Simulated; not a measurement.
## Molecular dynamics of Zn8H15O16, charge -1

Input file:

```yaml
accuracy: low
crystal:
  lattice:
    - [-4.970918, -5.295696, 0.0]
    - [4.970918, -5.295696, 0.0]
    - [0.0, 0.0, 8.269937]
  atoms:
    - { symbol: Zn, position: [0.9427288, 0.91137891, 0.88033945] }
    - { symbol: Zn, position: [0.81527571, 0.35022107, 0.38064149] }
    - { symbol: Zn, position: [0.12732631, 0.56842349, 0.12752868] }
    - { symbol: Zn, position: [0.18084766, 0.13140423, 0.64350934] }
    - { symbol: H, position: [0.77098969, 0.45629814, 0.74335918] }
    - { symbol: H, position: [1.00100549, 0.8597731, 0.28911972] }
    - { symbol: H, position: [0.13627705, 0.26127252, 0.28759289] }
    - { symbol: H, position: [0.15862193, 0.42880443, 0.73485157] }
    - { symbol: H, position: [0.86322228, 0.66317611, 0.37640835] }
    - { symbol: H, position: [0.94958562, 0.61918788, 0.85020801] }
    - { symbol: H, position: [0.34353474, 0.64857437, 0.60732596] }
    - { symbol: H, position: [0.9225896, 0.13063059, 0.12657425] }
    - { symbol: O, position: [0.7408342, 0.61972075, 0.38569162] }
    - { symbol: O, position: [1.03562608, 0.66737546, 0.92529072] }
    - { symbol: O, position: [0.88818413, 0.27324362, 0.61397572] }
    - { symbol: O, position: [0.41790482, 0.49431135, 0.08533783] }
    - { symbol: O, position: [0.68158683, 0.54263384, 0.79262884] }
    - { symbol: O, position: [0.07173188, 0.7480334, 0.29857085] }
    - { symbol: O, position: [0.05194375, 0.32771576, 0.21324772] }
    - { symbol: O, position: [0.26443159, 0.35592056, 0.72035886] }
    - { symbol: Zn, position: [0.47830718, 0.40513665, 0.86457093] }
    - { symbol: Zn, position: [0.30649721, 0.83982789, 0.36299513] }
    - { symbol: Zn, position: [0.58636768, 0.0678501, 0.11040389] }
    - { symbol: Zn, position: [0.66635835, 0.73445982, 0.61130048] }
    - { symbol: H, position: [0.2877328, 0.92813151, 0.81331382] }
    - { symbol: H, position: [0.50908775, 0.33577267, 0.26753768] }
    - { symbol: H, position: [0.61222936, 0.7471185, 0.25419754] }
    - { symbol: H, position: [0.61622367, 0.08498737, 0.79604575] }
    - { symbol: H, position: [0.34433377, 0.16365379, 0.39893685] }
    - { symbol: H, position: [0.82560047, 0.15814997, 0.64650395] }
    - { symbol: H, position: [0.48253742, 0.60561772, 0.09518183] }
    - { symbol: O, position: [0.22889326, 0.11176928, 0.40530063] }
    - { symbol: O, position: [0.51763886, 0.12514511, 0.88021308] }
    - { symbol: O, position: [0.39715137, 0.7759315, 0.57677646] }
    - { symbol: O, position: [0.85659103, 0.02289964, 0.07872916] }
    - { symbol: O, position: [0.17146268, 1.00587293, 0.83871856] }
    - { symbol: O, position: [0.5913034, 0.24005291, 0.29276031] }
    - { symbol: O, position: [0.51669466, 0.80590691, 0.18350056] }
    - { symbol: O, position: [0.77505478, 0.94112682, 0.69470255] }
total_charge: -1
basis:
  ecutwfc: 420.0
kpoints:
  mp_grid: { grid: [1, 1, 1] }
hamiltonian:
  xc: pbe
  dispersion: d3bj
scf:
  occupations: { method: fermi_dirac, width: 0.05 }
  lower_state_search: "off"
md:
  timestep: 0.5
  n_steps: 330
  ensemble: nvt_nose_hoover
  temperature: 1440.0
  initial_velocities: maxwell_boltzmann
  seed: 483326
  nose_hoover: { tau: 50.0, chain_length: 1 }
```

Run as:

```bash
$ dft run input.yaml --threads 1 --pin off --max-ram 3072MiB --backend cpu --events-out ev --progress --plain --runs-dir out
```

It goes on from the last frame of an earlier run, with new velocities.

Output, in part (step lines):

```
md step     0: t =     0.00 fs  T =  1440.0 K  F+E_penalty+E_count = -35871.29178684 eV  E_kin = 7.073107 eV  conserved = -35864.21867970 eV  (12 SCF iters)
[... lines left out ...]
```

The steps, from the saved trajectory:

```
time (fs)  T (K)  potential energy less start (eV)  conserved less start (meV/atom)
      0.0   1440                             0.000                             0.00
      5.5   1340                             0.492                            -0.06
     11.0   1347                             0.470                            -0.08
     16.5   1292                             0.773                             0.12
     22.0   1216                             1.183                             0.07
     27.5   1106                             1.774                             0.06
     33.0    999                             2.379                             0.03
     38.5   1005                             2.459                             0.11
     44.0    963                             2.811                             0.08
     49.5   1126                             2.191                            -0.13
     55.0   1174                             2.190                            -0.07
     60.5   1274                             1.983                             0.08
     66.0   1543                             0.998                            -0.01
     71.5   1344                             2.339                            -0.09
     77.0   1063                             4.012                             0.08
     82.5   1269                             3.334                             0.25
     88.0   1550                             2.383                             0.20
     93.5   1547                             2.856                             0.22
     99.0   1565                             3.212                             0.36
    104.5   1576                             3.565                             0.12
    110.0   1516                             4.252                             0.23
    115.5   1528                             4.557                             0.19
    121.0   1452                             5.288                             0.22
    126.5   1387                             5.927                             0.02
    132.0   1301                             6.699                             0.54
    137.5   1463                             6.237                             0.23
    143.0   1333                             7.233                             0.55
    148.5   1556                             6.468                            -0.01
    154.0   1497                             7.146                             0.61
    159.5   1605                             6.972                             0.38
    165.0   1638                             7.145                             0.31
```

All steps were run. The conserved energy stayed within 0.83 meV per atom of its start (net change 0.31 meV per atom), so the integration is sound. A run of 0.17 ps of so small a system gives no equilibrium averages. Limits of this set-up: coarse k mesh, low accuracy level, charged cell in a uniform background, uncorrected.

Mean squared displacements from the first frame to the last, about the centre of mass: Zn 0.27 Å², H 1.27 Å², O 1.51 Å².

Last frame:

```xyz
39
Lattice="-4.9709 -5.2957 0.0000 4.9709 -5.2957 0.0000 0.0000 0.0000 8.2699" Properties=species:S:1:pos:R:3
Zn 0.186 -9.995 7.210
Zn -2.369 -6.542 3.724
Zn 2.336 -3.117 1.045
Zn -0.032 -1.849 4.989
H -1.587 -5.143 5.592
H -0.662 -9.978 2.058
H -0.127 -2.342 2.338
H 1.820 -3.201 5.282
H -1.203 -8.861 4.091
H -1.121 -6.877 7.933
H 0.404 -5.087 3.755
H -4.228 -5.981 1.151
O -1.261 -7.997 4.515
O -1.627 -7.511 7.477
O -4.027 -5.817 4.050
O 1.401 -4.892 0.259
O -0.590 -5.331 5.356
O 3.385 -4.587 2.280
O 0.587 -2.178 1.622
O 1.056 -3.072 5.772
Zn 0.094 -4.133 7.165
Zn 2.317 -6.282 2.889
Zn -2.769 -3.881 1.112
Zn 0.298 -7.333 5.297
H 3.376 -5.927 7.189
H -0.748 -5.124 2.429
H 0.348 -8.432 2.654
H -2.572 -3.577 7.338
H -2.107 -3.228 4.332
H -3.967 -5.166 4.647
H 0.983 -5.522 0.931
O -1.456 -2.541 3.826
O -1.860 -3.164 7.876
O 1.231 -4.832 3.128
O -3.980 -5.315 0.467
O 3.871 -5.715 6.326
O -1.820 -5.389 2.516
O 1.292 -8.157 2.563
O 1.050 -8.926 5.848
```

Time of the run: 23 min on 1 thread of Arm Neoverse V1 (shared host), peak memory 0.54 GiB.
